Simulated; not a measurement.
# An interface of ZnCu on AlRu, part 3 of 4

This session takes AlRu and sets out to strain ZnCu to the base's plane, then build the interface, and read its line-up and energy.

DFT r2SCAN, scalar-relativistic, plane waves, PAW. Earlier steps stand in the parts before.

**6. Single point of the strained film**

input.yaml reads:

```yaml
crystal:
  lattice:
    - [2.9826244071, 0.0, 0.0]
    - [0.0, 2.9826244071, 0.0]
    - [0.0, 0.0, 2.7923387271]
  atoms:
    - { symbol: Zn, position: [0.0, 0.0, 0.0] }
    - { symbol: Cu, position: [0.5, 0.5, 0.5] }
basis:
  ecutwfc: 500
kpoints:
  mp_grid: { grid: [12, 12, 12] }
hamiltonian:
  xc: r2scan
scf:
  occupations: { method: gaussian, width: 0.1 }
output:
  forces: true
  stress: true
  eigenvalues: true
```

Started as:

```sh
dft run input.yaml --threads 4 --pin off --max-ram 10240MiB --backend cpu --events-out ev --progress --plain --runs-dir out
```

What it wrote, shortened:

```text
[...]
SCF converged after 8 iterations
Free energy (F): -9957.121750 eV
[...]
E sigma→0 (E₀):  -9957.120415 eV
Entropy (-TS):   -0.002668 eV (-1.334 meV/atom)
Fermi energy:    14.820484 eV
[...]
--- Forces (eV/Å), atoms counted from 1 ---
  atom   1  Zn    -0.00000000    -0.00000000     0.00000000
  atom   2  Cu     0.00000000     0.00000000     0.00000000
[...]
--- Stress (GPa, compression-positive) ---
        0.375112       0.000000       0.000000
        0.000000       0.375112       0.000000
        0.000000       0.000000      -0.018917
  P = ⅓ Tr σ = 0.2438 GPa (2.438 kbar)
--- Band table (eV; the first three rows and the last of 196) ---
  k-point 0: bands = ["-102.0919", "-57.9123", "-57.9123", "-57.9041", "3.8274", "6.5786", "6.6215", "7.3291", "7.4264", "7.4264", "10.9801", "11.1025", "11.9543", "12.0145", "12.0145", "20.7106", "20.7106", "23.2623", "25.9145", "26.3822"]
[...]
```

Wall time 2.3 s (4 threads of Intel Xeon Platinum 8488C (Sapphire Rapids), shared host); peak memory 0.54 GiB.

**7. Changed: dr2_threshold 1.0e-08, accuracy low, ecutwfc left out**

input.yaml: that of step 6 with these lines changed.

```diff
@@ -8,4 +8,2 @@
     - { symbol: Cu, position: [0.5, 0.5, 0.5] }
-basis:
-  ecutwfc: 500
 kpoints:
@@ -16,5 +14,7 @@
   occupations: { method: gaussian, width: 0.1 }
+  convergence: { dr2_threshold: 1.0e-08 }
 output:
   forces: true
+  eigenvalues: true
   stress: true
-  eigenvalues: true
+accuracy: low
```

Started as:

```sh
dft run input.yaml --threads 4 --pin off --max-ram 10240MiB --backend cpu --events-out ev --progress --plain --runs-dir out
```

What it wrote, shortened:

```text
Warning: output.stress: scf.convergence.dr2_threshold = 1e-8 eV is looser than the 2e-10 eV advised for a printed stress (1e-10 eV for each atom of the cell: 2). What an SCF threshold leaves in a stress goes as its square root, and in the free energy as the threshold itself, and one [...]
settings of this run that can trade accuracy for cost: accuracy: low. Do not mix this run's numbers with those of runs without the same settings; the input reference describes each key
Warning: RAYON_NUM_THREADS=4 ignored (pool sized by the plan → 4); use --threads N
[...]
[... 1 set-up line as earlier in the session ...]
[...]
--- Stress (GPa, compression-positive) ---
        0.374874       0.000000       0.000000
        0.000000       0.374874       0.000000
        0.000000       0.000000      -0.019366
  P = ⅓ Tr σ = 0.2435 GPa (2.435 kbar)
--- Band table (eV; the first three rows and the last of 196) ---
  k-point 0: bands = ["-102.0920", "-57.9123", "-57.9123", "-57.9041", "3.8273", "6.5786", "6.6215", "7.3290", "7.4264", "7.4264", "10.9801", "11.1024", "11.9543", "12.0145", "12.0145", "20.7105", "20.7105", "23.2623", "25.9145", "26.3822"]
[...]
settings of this run that can trade accuracy for cost: accuracy: low. Do not mix this run's numbers with those of runs without the same settings; the input reference describes each key
```

Run time: 2.3 s. Hardware: 4 threads of Intel Xeon Platinum 8488C (Sapphire Rapids), shared host; peak memory 0.5 GiB.

```
    run     ending  energy change  pressure (GPa)  gap (eV)  force (eV/Å)  cycles   time
 step 6  converged              0             0.2      0.00          0.00       8  2.3 s
variant  converged  +0.1 meV/atom             0.2      0.00          0.00       8  2.3 s
```

Changing the convergence setting and accuracy level hardly moves the energy: +0.1 meV/atom.

**8. Building the stack**

8 atoms of ZnCu (100) lie on 8 atoms of AlRu (100), repeated as a superlattice. The planes that meet are Al and Cu at one interface, Ru and Zn at the other. The film continues the base's lattice.

The stack as built. Its planes from the bottom up:

```
plane  atoms per cell  height over the lowest (Å)
    1              Ru                        0.00
    2              Al                        1.49
    3              Ru                        2.98
    4              Al                        4.47
    5              Ru                        5.97
    6              Al                        7.46
    7              Ru                        8.95
    8              Al                       10.44
    9              Cu                       11.88
   10              Zn                       13.28
   11              Cu                       14.68
   12              Zn                       16.07
   13              Cu                       17.47
   14              Zn                       18.86
   15              Cu                       20.26
   16              Zn                       21.66
```

(Part 3 of 4 ends here.)
